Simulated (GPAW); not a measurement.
## CaPb in GPAW: convergence with k mesh

CaPb:

```
Pb Ca
1.0
     3.56664    0.00000    0.00000
     0.00000    3.56664    0.00000
     0.00000    0.00000    4.62751
Pb Ca
1 1
Direct
  0.50000 0.50000 0.50000
  0.00000 0.00000 0.00000
```

The cell comes from a database or a generator and needn't be the stable form of this composition.

* Program: GPAW 26.7.0
* Task: convergence study
* Functional: RPBE
* Potentials or basis: the program's PAW data sets (release 1.2.1) made for this functional
* Cutoff: 600 eV
* Basis: pw
* k mesh: 2 × 2 × 2
* Occupations: fermi-dirac, width 0.05 eV
* Spin: no spin polarisation

These are the settings of the first run; the series varies k mesh, with any setting tied to it.

Hardware: 1 thread of Arm Neoverse V2 (shared host).

```
     k mesh  energy less the tightest run, at zero smearing (meV/atom)  pressure (GPa)  SCF cycles  CPU time (s)  peak memory (GiB)
  2 × 2 × 2                                                    -455.79           -0.57          10           5.4               0.14
  3 × 3 × 2                                                      46.69            2.96          10           5.5               0.14
  3 × 3 × 3                                                     -12.72            3.72          11           5.7               0.14
  4 × 4 × 3                                                     133.03            2.63          11            10               0.15
  5 × 5 × 4                                                      59.06            2.61          11            14               0.15
  6 × 6 × 5                                                      -9.38            2.73          10            20               0.17
  7 × 7 × 5                                                      -5.23            2.63          10            20               0.17
  8 × 8 × 6                                                      -7.08            2.45          11            40                0.2
10 × 10 × 8                                                       0.00            2.70          11            69               0.25
```

Not settled before the last step: the energy (to 1 meV/atom), the pressure (to 0.1 GPa). Meshes of other sizes hit other points, so gaps and Fermi surfaces needn't settle smoothly. The tightest run that finished is the yardstick and may itself not be fully converged.

Spin-orbit coupling is left out, which matters for the levels of Pb.
